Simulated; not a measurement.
**CaCd2As2 (P-3m1): cell relaxations under several functionals in Python**

Aim: cell relaxations under several functionals, for CaCd2As2 (P-3m1), run from a script.

Program: the Python package of the program. The levels of theory stand in the script. These are calculated values, not measurements.

## Step 1: The structure

Symmetry: P-3m1, No. 164, trigonal system. Conventional cell: a = 4.391 Å, b = 4.391 Å, c = 7.184 Å, α = 90.00°, β = 90.00°, γ = 120.00°. Around Ca (site symmetry -3m) lie 6 As at 3.06 Å. Cd (site symmetry 3m) is surrounded by 4 As at 2.70 to 2.84 Å. As (site symmetry 3m) is surrounded by 4 Cd at 2.70 to 2.84 Å and 3 Ca at 3.06 Å.

No structure file is read: the coordinates are typed or built in the script.

## Step 2: The code

The input, lattice_cacd2as2.py:

```python
# -*- coding: utf-8 -*-
import dft
import numpy as np
from pymatgen.core import Lattice, Structure
from pymatgen.io.ase import AseAtomsAdaptor

def edges_and_angles(cell):
    cell = np.asarray(cell)
    a, b, c = np.linalg.norm(cell, axis=1)
    cosines = cell[1] @ cell[2] / (b * c), cell[0] @ cell[2] / (a * c), cell[0] @ cell[1] / (a * b)
    return (a, b, c, *np.degrees(np.arccos(cosines)))

pmg_structure = Structure(
    Lattice([[4.391, 0.0, 0.0], [-2.1955, 3.80271755, 0.0], [0.0, 0.0, 7.184]]),
    ["Ca", "Cd", "Cd", "As", "As"],
    [
        [0.0, 0.0, 0.0],
        [1 / 3, 2 / 3, 0.6331],
        [2 / 3, 1 / 3, 0.3669],
        [1 / 3, 2 / 3, 0.2382],
        [2 / 3, 1 / 3, 0.7618],
    ],
)
xtal = dft.Crystal.from_ase(AseAtomsAdaptor.get_atoms(pmg_structure))

calculation = (
    xtal.calculation()
    .kpoints(6, 6, 4)
    .occupations(dft.OccupationsMethod.FIXED)
    .relax(cell=True)
)

levels = [("pbesol", "none"), ("blyp", "d3bj"), ("pbesol", "d3bj")]
print("level            a       b       c    alpha   beta  gamma  V/atom  steps")
for name, dispersion in levels:
    seen = []
    run = calculation.functional(name, dispersion=dispersion).session().plan()
    outcome = run.execute(on_event=lambda e: seen.append(e) if e["event"] == "relax_step" else None)
    cell = outcome.lattice.cell_ang
    label = name if dispersion == "none" else f"{name}+{dispersion}"
    print("{:13s} {:7.4f} {:7.4f} {:7.4f} {:6.2f} {:6.2f} {:6.2f}".format(label, *edges_and_angles(cell)), f"{abs(np.linalg.det(cell)) / len(outcome.lattice.sites):7.3f} {len(seen):5d}")
```

## Step 3: The calls as engine input

The engine receives this input (first run):

```yaml
crystal:
  lattice:
    - [4.391, 0.0, 0.0]
    - [-2.1955, 3.80271755, 0.0]
    - [0.0, 0.0, 7.184]
  atoms:
    - { symbol: Ca, position: [0.0, 0.0, 0.0] }
    - { symbol: Cd, position: [0.33333333333333337, 0.6666666666666666, 0.6331] }
    - { symbol: Cd, position: [0.6666666666666666, 0.3333333333333333, 0.3669] }
    - { symbol: As, position: [0.33333333333333337, 0.6666666666666666, 0.2382] }
    - { symbol: As, position: [0.6666666666666666, 0.3333333333333333, 0.7618] }
kpoints:
  mp_grid:
    grid: [6, 6, 4]
hamiltonian:
  xc: pbesol
  dispersion: none
scf:
  occupations:
    method: fixed
relax:
  cell: {}
```

## Step 4: Launch

Launch:

```
python lattice_cacd2as2.py
```

Log:

```text
level            a       b       c    alpha   beta  gamma  V/atom  steps
DeckWarning: basis.ecutwfc = 420 eV, auto-derived from the records' recommended cutoffs: set by Ca (normal level)
pbesol         4.3719  4.3719  7.0766  90.00  90.00 120.00  23.428     5
blyp+d3bj      4.3681  4.3681  7.0612  90.00  90.00 120.00  23.336     5
pbesol+d3bj    4.3153  4.3153  6.9312  90.00  90.00 120.00  22.356     6
```

(Warnings from the package without file and line.)

It took 2.9 min on 1 thread of Arm Neoverse N1, shared host; peak memory 0.6 GiB.

## Step 5: What changed from run to run

The engine's inputs for the other runs:

Run 2, against run 1:

```diff
@@ -16,2 +16,2 @@
-  xc: pbesol
-  dispersion: none
+  xc: blyp
+  dispersion: d3bj
```

Run 3, against run 1:

```diff
@@ -17 +17 @@
-  dispersion: none
+  dispersion: d3bj
```

## Step 6: The runs side by side

From the records of these 3 runs:

```tsv
run	functional	dispersion	energy (eV/atom)	final volume (Å³/atom)	pressure (GPa)	gap on the mesh (eV)	SCF cycles in all	CPU time (s)
1	pbesol	none	-5558.1728	23.43	0.00	0.27	29	52
2	blyp	d3bj	-5620.7366	23.34	-0.02	0.37	32	56
3	pbesol	d3bj	-5558.5567	22.36	0.00	0.41	37	63
```

Totals hang on method, basis and potentials, so only like runs compare.

## Step 7: The relaxation of run 1, step by step

Step by step:

```
step  energy from step 1 (eV/cell)  largest force component (eV/Å)  pressure (GPa)  volume (Å³)
   1                        0.0000                          0.0671           -1.11       119.96
   2                       -0.0116                          0.0238            0.50       116.11
   3                       -0.0132                          0.0108           -0.05       117.20
   4                       -0.0133                          0.0017            0.00       117.14
   5                       -0.0128                          0.0018            0.00       117.14
```

Step 1 is the start. Step 5 repeats the geometry before it on a plane-wave basis chosen anew for that cell, so its energy need not be comparable with the rows above.

|  | before | after | change |
| --- | --- | --- | --- |
| a (Å) | 4.391 | 4.372 | -0.4 % |
| b (Å) | 4.391 | 4.372 | -0.4 % |
| c (Å) | 7.184 | 7.077 | -1.5 % |
| volume (Å³/atom) | 23.99 | 23.43 | -2.3 % |
| shortest distance (Å) | 2.698 | 2.691 | -0.3 % |
| space group (0.01 Å) | P-3m1 | P-3m1 | same |

Forces and stress were held to the start's 12 operations: a distortion of lower symmetry was not tested.

## Step 8: Path of the relaxation of run 3

Relaxation path:

```csv
step,energy from step 1 (eV/cell),largest force component (eV/Å),pressure (GPa),volume (Å³)
1,0.0000,0.0602,-3.61,119.96
2,-0.0723,0.1908,2.45,108.22
3,-0.1037,0.0507,-0.31,112.19
4,-0.1046,0.0052,-0.05,111.87
5,-0.1047,0.0025,0.00,111.78
6,-0.1033,0.0027,0.00,111.78
```

Step 1 is the start. Step 6 repeats the geometry before it on a plane-wave basis chosen anew for that cell, so its energy need not be comparable with the rows above.

|  | before | after | change |
| --- | --- | --- | --- |
| a (Å) | 4.391 | 4.315 | -1.7 % |
| b (Å) | 4.391 | 4.315 | -1.7 % |
| c (Å) | 7.184 | 6.931 | -3.5 % |
| volume (Å³/atom) | 23.99 | 22.36 | -6.8 % |
| shortest distance (Å) | 2.698 | 2.662 | -1.3 % |
| space group (0.01 Å) | P-3m1 | P-3m1 | same |

The run keeps the 12 symmetry operations of the start, so it could not have lowered the symmetry.

## Step 9: What came out

```
       quantity                                          value
  runs compared                                              3
 relaxed volume  22.36 (pbesol d3bj) to 23.43 Å³/atom (pbesol)
gap on the mesh                0.27 (run 1) to 0.41 eV (run 3)
```

**Reading.** From smallest to largest: PBEsol+D3BJ (22.36 Å³ an atom, -6.8 % against the start), BLYP+D3BJ (23.34 Å³ an atom, -2.7 % against the start) and PBEsol (23.43 Å³ an atom, -2.3 % against the start). The spread is 4.8 % in volume. In run 1, over 3 moves the cell shrank by 2.3 % in volume, and the space group stayed P-3m1. In run 3, over 4 moves the cell shrank by 6.8 % in volume, and the space group stayed P-3m1.
